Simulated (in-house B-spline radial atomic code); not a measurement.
**No⁴⁺: highest level by several methods**

Aim: see how far minus the highest orbital energy of No⁴⁺ stands from its tabulated ionisation energy, method by method.

Method: scalar-relativistic (X2C), several functionals, spin-polarised; spherical all-electron atom at the radial basis limit. Code: in-house B-spline radial atomic code version 1.

## (1) Starting point

| Quantity | Value |
| --- | --- |
| element | nobelium (Z = 102) |
| charge | +4 |
| electrons | 98 |
| configuration | [Rn] 5f12 |
| nucleus | Fermi, rms radius 5.899 fm |

Outer shells as boxes (Hund's rule):

[Rn] 5f12
```
[Rn] core
5f [↑↓][↑↓][↑↓][↑↓][↑↓][↑ ][↑ ]
```

Where spins are not typed, each open shell is filled with up spins first.

## (2) RPBE, a GGA

The run's settings:

```ini
Z = 102
electrons = 98.0
configuration = [Rn] 5f12
hamiltonian = x2c
method = rpbe,pbe
spin_polarised = True
nucleus = fermi
rms_radius = 5.8989240695087215
mass_number = 259
atomic_mass = 259.100998364
speed_of_light = 137.035999084
```

Main fields of the result record, rounded:

```text
{
  "status": "converged",
  "scf [iteration, energy, orbital gradient]": [
    [1, -36579.3385479, 2.22],
    [2, -36587.4881625, 0.702],
    [3, -36598.7679256, 0.148],
    [4, -36599.1285209, 0.0448],
    [5, -36599.1630362, 0.0248],
    [6, -36599.1698648, 0.00201],
    [7, -36599.1698752, 0.00125],
    [8, -36599.1699187, 0.000251],
    [9, -36599.1699205, 9.15e-06],
    [10, -36599.1699205, 1.81e-07]
  ],
  "energy [hartree]": {"total": -36599.1699205, "kinetic": 47886.6530593, "nuclear": -97229.2102475, "coulomb": 13337.8283873, "xc": -594.441119646},
  "orbitals [hartree, bohr; first row names the columns]": [
    ["name", "occ", "eps", "<r>", "<r^2>", "<1/r>", "r_max"],
    ["1s up", 1.0, -5483.2256, 0.010607, 0.00016657, 179.69, 0.0055009],
    ["1s down", 1.0, -5483.2257, 0.010607, 0.00016657, 179.69, 0.0055009],
    ["2s up", 1.0, -1069.0489, 0.047541, 0.0027578, 43.843, 0.040584],
    ["2s down", 1.0, -1069.0485, 0.047541, 0.0027577, 43.843, 0.040584],
    ["2p up", 3.0, -861.58025, 0.04588, 0.0026051, 28.612, 0.035059],
    ["2p down", 3.0, -861.57981, 0.04588, 0.0026051, 28.612, 0.035059],
    ["3s up", 1.0, -279.83295, 0.12527, 0.018141, 15.108, 0.11675],
    ["3s down", 1.0, -279.82052, 0.12527, 0.01814, 15.108, 0.11675],
    ["3p up", 3.0, -223.32364, 0.13131, 0.020146, 11.156, 0.12128],
    ["3p down", 3.0, -223.31037, 0.13131, 0.020145, 11.156, 0.12128],
    ["3d up", 5.0, -177.73004, 0.12149, 0.017251, 9.8575, 0.10023],
    ["3d down", 5.0, -177.71942, 0.12149, 0.01725, 9.8578, 0.10023],
    ["4s up", 1.0, -76.644217, 0.27004, 0.082521, 6.3018, 0.25912],
    ["4s down", 1.0, -76.636608, 0.27005, 0.082525, 6.3012, 0.25913],
    ["4p up", 3.0, -58.145365, 0.29393, 0.098288, 4.9551, 0.28036],
    ["4p down", 3.0, -58.139163, 0.29393, 0.098285, 4.9549, 0.28037],
    ["4d up", 5.0, -41.000279, 0.30567, 0.10749, 4.357, 0.28446],
    ["4d down", 5.0, -40.993291, 0.30566, 0.10747, 4.357, 0.28447],
    ["5s up", 1.0, -19.114688, 0.54636, 0.33399, 2.8108, 0.52512],
    ["5s down", 1.0, -19.079423, 0.54602, 0.33359, 2.8136, 0.5249],
    ["5p up", 3.0, -13.104785, 0.61753, 0.42825, 2.2635, 0.58624],
    ["5p down", 3.0, -13.06085, 0.61712, 0.42772, 2.2657, 0.58591],
    ["4f up", 7.0, -24.536258, 0.29482, 0.10078, 3.9936, 0.24232],
    ["4f down", 7.0, -24.524655, 0.2948, 0.10075, 3.9936, 0.24236],
    ["5d up", 5.0, -7.2205363, 0.71411, 0.57887, 1.8758, 0.65514],
    ["5d down", 5.0, -7.1706167, 0.71381, 0.57852, 1.8773, 0.65466],
    ["6s up", 1.0, -4.0503385, 1.1799, 1.5527, 1.1704, 1.0886],
    ["6s down", 1.0, -4.0105957, 1.1832, 1.5615, 1.1661, 1.09],
    ["6p up", 3.0, -2.5825061, 1.4515, 2.359, 0.89749, 1.3062],
    ["6p down", 3.0, -2.5550448, 1.4581, 2.3806, 0.89245, 1.31],
    ["5f up", 7.0, -1.9938389, 0.97307, 1.1287, 1.3517, 0.77656],
    ["5f down", 5.0, -1.9463293, 0.97807, 1.1428, 1.3472, 0.77637]
  ],
  "sum_r [bohr^k]": {"-1": 1018.172, "1": 46.86223, "2": 43.56148},
  "radius_at_0.001 [bohr]": 3.098,
  "radius_enclosing [bohr]": {"0.5": 0.3053, "0.9": 1.123, "0.99": 2.029},
  "slater [hartree]": {
    "F0(6p up,6p up)": 0.61978,
    "F2(6p up,6p up)": 0.34058,
    "F0(6p up,6p down)": 0.61841,
    "F2(6p up,6p down)": 0.33985,
    "F0(6p up,5f up)": 0.71086,
    "F2(6p up,5f up)": 0.30496,
    "G2(6p up,5f up)": 0.18276,
    "G4(6p up,5f up)": 0.13804,
    "F0(6p up,5f down)": 0.70988,
    "F2(6p up,5f down)": 0.30503,
    "F0(6p down,6p down)": 0.61705,
    "F2(6p down,6p down)": 0.33914,
    "F0(6p down,5f up)": 0.7085,
    "F2(6p down,5f up)": 0.30323,
    "F0(6p down,5f down)": 0.70754,
    "F2(6p down,5f down)": 0.30331,
    "G2(6p down,5f down)": 0.18285,
    "G4(6p down,5f down)": 0.13778,
    "F0(5f up,5f up)": 0.93265,
    "F2(5f up,5f up)": 0.4667,
    "F4(5f up,5f up)": 0.30651,
    "F6(5f up,5f up)": 0.22578,
    "F0(5f up,5f down)": 0.93051,
    "F2(5f up,5f down)": 0.46512,
    "F4(5f up,5f down)": 0.30531,
    "F6(5f up,5f down)": 0.22485,
    "F0(5f down,5f down)": 0.92839,
    "F2(5f down,5f down)": 0.46356,
    "F4(5f down,5f down)": 0.30413,
    "F6(5f down,5f down)": 0.22392
  }
}
```

Run time: 0.3 s. Hardware: 1 thread, shared host.

radius_at_0.001 is where the density falls to 0.001 electrons per bohr³.

Radial density 4πr²n(r) and outer radial functions P(r) = rR(r):

```tsv
r (bohr)	4πr²n	6p down	5f down
0.00137	87.36	0.0087	0.0000
0.00212	120.0	0.0157	0.0000
0.00326	151.2	0.0279	0.0000
0.00503	168.9	0.0494	0.0000
0.00775	160.5	0.0842	0.0001
0.0120	135.7	0.1343	0.0006
0.0184	142.0	0.1851	0.0025
0.0284	194.6	0.1925	0.0104
0.0438	195.2	0.0791	0.0390
0.0674	163.1	-0.1557	0.1242
0.104	203.0	-0.2482	0.3138
0.160	137.4	0.1033	0.5493
0.247	152.9	0.3451	0.5082
0.381	76.75	-0.2491	-0.1299
0.587	55.27	-0.4267	-0.9239
0.904	31.67	0.5386	-1.0561
1.39	13.13	0.9799	-0.6380
2.15	2.125	0.4892	-0.2217
3.31	0.06022	0.0850	-0.0393
5.10	0.0001142	0.0033	-0.0022
```

On the record's full grid the radial density has clear maxima near r = 0.0050, 0.035, 0.10, 0.25 bohr.

## (3) LDA (PW92)

Settings: those of step 2 with these lines changed.

```diff
@@ -4,3 +4,3 @@
 hamiltonian = x2c
-method = rpbe,pbe
+method = lda,pw
 spin_polarised = True
```

From the record:

```text
{
  "status": "converged",
  "iterations": 10,
  "energy [hartree]": {"total": -36576.6683851, "kinetic": 47819.3669391, "nuclear": -97160.0320885, "coulomb": 13335.6876444, "xc": -571.690880051},
  "orbitals [hartree, bohr; first row names the columns]": [
    ["name", "occ", "eps", "<r>"],
    ["1s up", 1.0, -5477.9786, 0.010619],
    ["1s down", 1.0, -5477.9786, 0.010619],
    ["2s up", 1.0, -1068.0513, 0.047582],
    ["2s down", 1.0, -1068.0504, 0.047582],
    ["2p up", 3.0, -861.45238, 0.045889],
    ["2p down", 3.0, -861.4516, 0.045889],
    ["3s up", 1.0, -279.56547, 0.12537],
    ["3s down", 1.0, -279.55331, 0.12537],
    ["3p up", 3.0, -223.29422, 0.13136],
    ["3p down", 3.0, -223.28149, 0.13135],
    ["3d up", 5.0, -177.75111, 0.12151],
    ["3d down", 5.0, -177.74053, 0.1215],
    ["4s up", 1.0, -76.541333, 0.27027],
    ["4s down", 1.0, -76.532477, 0.27027],
    ["4p up", 3.0, -58.11588, 0.29416],
    ["4p down", 3.0, -58.107615, 0.29415],
    ["4d up", 5.0, -41.006455, 0.30587],
    ["4d down", 5.0, -40.99735, 0.30585],
    ["5s up", 1.0, -19.126534, 0.54593],
    ["5s down", 1.0, -19.091032, 0.54564],
    ["5p up", 3.0, -13.109732, 0.61715],
    ["5p down", 3.0, -13.067184, 0.61682],
    ["4f up", 7.0, -24.562414, 0.29491],
    ["4f down", 7.0, -24.549831, 0.29488],
    ["5d up", 5.0, -7.2248795, 0.71397],
    ["5d down", 5.0, -7.1777932, 0.71376],
    ["6s up", 1.0, -4.0657188, 1.18],
    ["6s down", 1.0, -4.0286905, 1.1829],
    ["6p up", 3.0, -2.5988847, 1.4525],
    ["6p down", 3.0, -2.5727214, 1.4586],
    ["5f up", 7.0, -2.0041133, 0.97396],
    ["5f down", 5.0, -1.9599474, 0.97863]
  ],
  "sum_r [bohr^k]": {"-1": 1017.283, "1": 46.87781, "2": 43.60076}
}
```

It took 0.26 s on 1 thread, shared host.

## (4) Hartree-Fock

Settings: those of step 3 with these lines changed.

```diff
@@ -4,3 +4,3 @@
 hamiltonian = x2c
-method = lda,pw
+method = hf
 spin_polarised = True
```

From the record:

```text
{
  "status": "converged",
  "iterations": 11,
  "energy [hartree]": {"total": -36585.9965206, "kinetic": 47840.9292056, "nuclear": -97186.5165295, "coulomb": 13340.1746634, "exact_exchange": -580.583860079},
  "orbitals [hartree, bohr; first row names the columns]": [
    ["name", "occ", "eps", "<r>"],
    ["1s up", 1.0, -5521.8641, 0.010603],
    ["1s down", 1.0, -5521.8641, 0.010603],
    ["2s up", 1.0, -1083.9395, 0.047515],
    ["2s down", 1.0, -1083.9388, 0.047515],
    ["2p up", 3.0, -873.77763, 0.045883],
    ["2p down", 3.0, -873.77687, 0.045883],
    ["3s up", 1.0, -287.26772, 0.12514],
    ["3s down", 1.0, -287.2437, 0.12514],
    ["3p up", 3.0, -229.50581, 0.13122],
    ["3p down", 3.0, -229.47727, 0.13121],
    ["3d up", 5.0, -182.67524, 0.12158],
    ["3d down", 5.0, -182.64362, 0.12157],
    ["4s up", 1.0, -80.54199, 0.26988],
    ["4s down", 1.0, -80.527902, 0.2699],
    ["4p up", 3.0, -61.432218, 0.2931],
    ["4p down", 3.0, -61.419928, 0.29309],
    ["4d up", 5.0, -43.499399, 0.30475],
    ["4d down", 5.0, -43.484525, 0.3047],
    ["5s up", 1.0, -20.742647, 0.55042],
    ["5s down", 1.0, -20.658455, 0.54957],
    ["5p up", 3.0, -14.492737, 0.62022],
    ["5p down", 3.0, -14.377455, 0.61907],
    ["4f up", 7.0, -26.213246, 0.29401],
    ["4f down", 7.0, -26.175775, 0.29428],
    ["5d up", 5.0, -8.1655544, 0.71802],
    ["5d down", 5.0, -7.9966139, 0.71672],
    ["6s up", 1.0, -4.555097, 1.195],
    ["6s down", 1.0, -4.4809425, 1.2015],
    ["6p up", 3.0, -2.865128, 1.449],
    ["6p down", 3.0, -2.8162077, 1.4611],
    ["5f up", 7.0, -2.3612921, 0.9611],
    ["5f down", 5.0, -2.2760187, 0.9689]
  ],
  "sum_r [bohr^k]": {"-1": 1017.577, "1": 46.79916, "2": 43.35639}
}
```

Run time: 0.32 s. Hardware: 1 thread, shared host.

## (5) r2SCAN, a meta-GGA

Settings: those of step 4 with these lines changed.

```diff
@@ -4,3 +4,3 @@
 hamiltonian = x2c
-method = hf
+method = r2scan
 spin_polarised = True
```

From the record:

```text
{
  "status": "converged",
  "iterations": 9,
  "energy [hartree]": {"total": -36596.0455797, "kinetic": 47867.1682968, "nuclear": -97209.751194, "coulomb": 13337.866732, "xc": -591.329414515},
  "orbitals [hartree, bohr; first row names the columns]": [
    ["name", "occ", "eps", "<r>"],
    ["1s up", 1.0, -5487.8941, 0.01061],
    ["1s down", 1.0, -5487.8942, 0.01061],
    ["2s up", 1.0, -1071.3203, 0.047539],
    ["2s down", 1.0, -1071.3202, 0.047539],
    ["2p up", 3.0, -863.38174, 0.045884],
    ["2p down", 3.0, -863.38149, 0.045884],
    ["3s up", 1.0, -281.06861, 0.12521],
    ["3s down", 1.0, -281.05055, 0.12521],
    ["3p up", 3.0, -224.27294, 0.13127],
    ["3p down", 3.0, -224.25367, 0.13127],
    ["3d up", 5.0, -178.3508, 0.12154],
    ["3d down", 5.0, -178.33577, 0.12153],
    ["4s up", 1.0, -77.322702, 0.26994],
    ["4s down", 1.0, -77.314839, 0.26997],
    ["4p up", 3.0, -58.681526, 0.2936],
    ["4p down", 3.0, -58.6769, 0.29362],
    ["4d up", 5.0, -41.326948, 0.3055],
    ["4d down", 5.0, -41.320913, 0.3055],
    ["5s up", 1.0, -19.328104, 0.54833],
    ["5s down", 1.0, -19.282426, 0.54774],
    ["5p up", 3.0, -13.310416, 0.61873],
    ["5p down", 3.0, -13.249087, 0.61807],
    ["4f up", 7.0, -24.683376, 0.29492],
    ["4f down", 7.0, -24.668986, 0.29491],
    ["5d up", 5.0, -7.3430567, 0.71466],
    ["5d down", 5.0, -7.2721058, 0.71433],
    ["6s up", 1.0, -4.1100396, 1.1835],
    ["6s down", 1.0, -4.0618687, 1.1888],
    ["6p up", 3.0, -2.618683, 1.4476],
    ["6p down", 3.0, -2.588702, 1.4558],
    ["5f up", 7.0, -2.011066, 0.97012],
    ["5f down", 5.0, -1.9460064, 0.9773]
  ],
  "sum_r [bohr^k]": {"-1": 1017.892, "1": 46.84172, "2": 43.46832}
}
```

It took 0.46 s on 1 thread, shared host.

Meta-GGA runs start from a PBE run whose iterations are not counted.

## (6) SCAN, a meta-GGA

Settings: those of step 5 with these lines changed.

```diff
@@ -4,3 +4,3 @@
 hamiltonian = x2c
-method = r2scan
+method = scan,scan
 spin_polarised = True
```

From the record:

```text
{
  "status": "converged",
  "iterations": 9,
  "energy [hartree]": {"total": -36597.4002568, "kinetic": 47868.6788804, "nuclear": -97210.2159452, "coulomb": 13336.8043161, "xc": -592.667508043},
  "orbitals [hartree, bohr; first row names the columns]": [
    ["name", "occ", "eps", "<r>"],
    ["1s up", 1.0, -5487.9002, 0.010609],
    ["1s down", 1.0, -5487.9004, 0.010609],
    ["2s up", 1.0, -1071.3316, 0.04753],
    ["2s down", 1.0, -1071.3307, 0.047529],
    ["2p up", 3.0, -863.36221, 0.045877],
    ["2p down", 3.0, -863.36137, 0.045877],
    ["3s up", 1.0, -281.08125, 0.1252],
    ["3s down", 1.0, -281.07052, 0.1252],
    ["3p up", 3.0, -224.26529, 0.13127],
    ["3p down", 3.0, -224.25274, 0.13127],
    ["3d up", 5.0, -178.31614, 0.12155],
    ["3d down", 5.0, -178.30442, 0.12155],
    ["4s up", 1.0, -77.335908, 0.26996],
    ["4s down", 1.0, -77.327351, 0.26998],
    ["4p up", 3.0, -58.689508, 0.29365],
    ["4p down", 3.0, -58.682186, 0.29365],
    ["4d up", 5.0, -41.329736, 0.30559],
    ["4d down", 5.0, -41.320741, 0.30558],
    ["5s up", 1.0, -19.320914, 0.54721],
    ["5s down", 1.0, -19.27141, 0.54664],
    ["5p up", 3.0, -13.283752, 0.61693],
    ["5p down", 3.0, -13.221548, 0.61647],
    ["4f up", 7.0, -24.69926, 0.29496],
    ["4f down", 7.0, -24.6844, 0.29494],
    ["5d up", 5.0, -7.3084634, 0.71215],
    ["5d down", 5.0, -7.2431361, 0.71244],
    ["6s up", 1.0, -4.0337647, 1.1884],
    ["6s down", 1.0, -4.0068221, 1.1902],
    ["6p up", 3.0, -2.5925939, 1.4601],
    ["6p down", 3.0, -2.5709439, 1.4633],
    ["5f up", 7.0, -2.0037056, 0.97201],
    ["5f down", 5.0, -1.950955, 0.97865]
  ],
  "sum_r [bohr^k]": {"-1": 1017.897, "1": 46.89497, "2": 43.66256}
}
```

Run time: 0.47 s. Hardware: 1 thread, shared host.

## (7) BLYP, a GGA

Settings: those of step 6 with these lines changed.

```diff
@@ -4,3 +4,3 @@
 hamiltonian = x2c
-method = scan,scan
+method = b88,lyp
 spin_polarised = True
```

From the record:

```text
{
  "status": "converged",
  "iterations": 10,
  "energy [hartree]": {"total": -36599.2283769, "kinetic": 47884.4502363, "nuclear": -97225.9935083, "coulomb": 13336.7864248, "xc": -594.471529681},
  "orbitals [hartree, bohr; first row names the columns]": [
    ["name", "occ", "eps", "<r>"],
    ["1s up", 1.0, -5483.4541, 0.010608],
    ["1s down", 1.0, -5483.4542, 0.010608],
    ["2s up", 1.0, -1069.0712, 0.047543],
    ["2s down", 1.0, -1069.0707, 0.047543],
    ["2p up", 3.0, -861.70563, 0.045876],
    ["2p down", 3.0, -861.70516, 0.045876],
    ["3s up", 1.0, -279.82482, 0.12527],
    ["3s down", 1.0, -279.81237, 0.12527],
    ["3p up", 3.0, -223.34698, 0.13131],
    ["3p down", 3.0, -223.33374, 0.1313],
    ["3d up", 5.0, -177.74827, 0.12149],
    ["3d down", 5.0, -177.7376, 0.12148],
    ["4s up", 1.0, -76.625725, 0.27007],
    ["4s down", 1.0, -76.617866, 0.27007],
    ["4p up", 3.0, -58.137924, 0.29397],
    ["4p down", 3.0, -58.131386, 0.29397],
    ["4d up", 5.0, -40.996396, 0.30572],
    ["4d down", 5.0, -40.9891, 0.3057],
    ["5s up", 1.0, -19.115082, 0.54614],
    ["5s down", 1.0, -19.079385, 0.5458],
    ["5p up", 3.0, -13.099609, 0.61732],
    ["5p down", 3.0, -13.055319, 0.61693],
    ["4f up", 7.0, -24.533588, 0.29485],
    ["4f down", 7.0, -24.521846, 0.29483],
    ["5d up", 5.0, -7.2125916, 0.71396],
    ["5d down", 5.0, -7.1627356, 0.71371],
    ["6s up", 1.0, -4.0446254, 1.1803],
    ["6s down", 1.0, -4.0061192, 1.1834],
    ["6p up", 3.0, -2.5787247, 1.4553],
    ["6p down", 3.0, -2.552054, 1.4619],
    ["5f up", 7.0, -1.9863428, 0.97429],
    ["5f down", 5.0, -1.9395557, 0.97946]
  ],
  "sum_r [bohr^k]": {"-1": 1018.119, "1": 46.89932, "2": 43.69326}
}
```

Run time: 0.27 s. Hardware: 1 thread, shared host.

## (8) Results

| method | rung | total energy (hartree) | −ε highest (eV) | −ε less tabulated (eV) |
| --- | --- | --- | --- | --- |
| LDA (PW92) | LDA | -36576.6684 | 53.333 (5f down) | -6.667 |
| RPBE | GGA | -36599.1699 | 52.962 (5f down) | -7.038 |
| BLYP | GGA | -36599.2284 | 52.778 (5f down) | -7.222 |
| r2SCAN | meta-GGA | -36596.0456 | 52.954 (5f down) | -7.046 |
| SCAN | meta-GGA | -36597.4003 | 53.088 (5f down) | -6.912 |
| Hartree-Fock | Hartree-Fock | -36585.9965 | 61.934 (5f down) | +1.934 |

What this shows: The tabulated ionisation energy is 60 ± 1.9 eV (tabulated theoretical; NIST Atomic Spectra Database). Hartree-Fock comes nearest (+1.934 eV) and BLYP is farthest (-7.222 eV, 12 %). Mean absolute error by rung: LDA 6.67 eV, GGA 7.13 eV, meta-GGA 6.98 eV, Hartree-Fock 1.93 eV. Spin-orbit coupling is left out. Open shells are averaged spherically here, while tables refer to the lowest levels. Every semilocal functional puts the level too high: its potential dies off too fast far from the nucleus, because each electron partly repels itself. A difference of total energies usually does far better than −ε.

Members of this set that are not shown: 4 used exact exchange with fractional occupations of an open shell, which is unsound here.

Cost against accuracy (CPU time on one thread of a shared host; * marks runs that also wrote radial tables):

| method | CPU time | miss (eV) |
| --- | --- | --- |
| LDA (PW92)* | 0.26 s | -6.667 |
| BLYP | 0.27 s | -7.222 |
| RPBE* | 0.3 s | -7.038 |
| Hartree-Fock | 0.32 s | +1.934 |
| r2SCAN | 0.46 s | -7.046 |
| SCAN | 0.47 s | -6.912 |
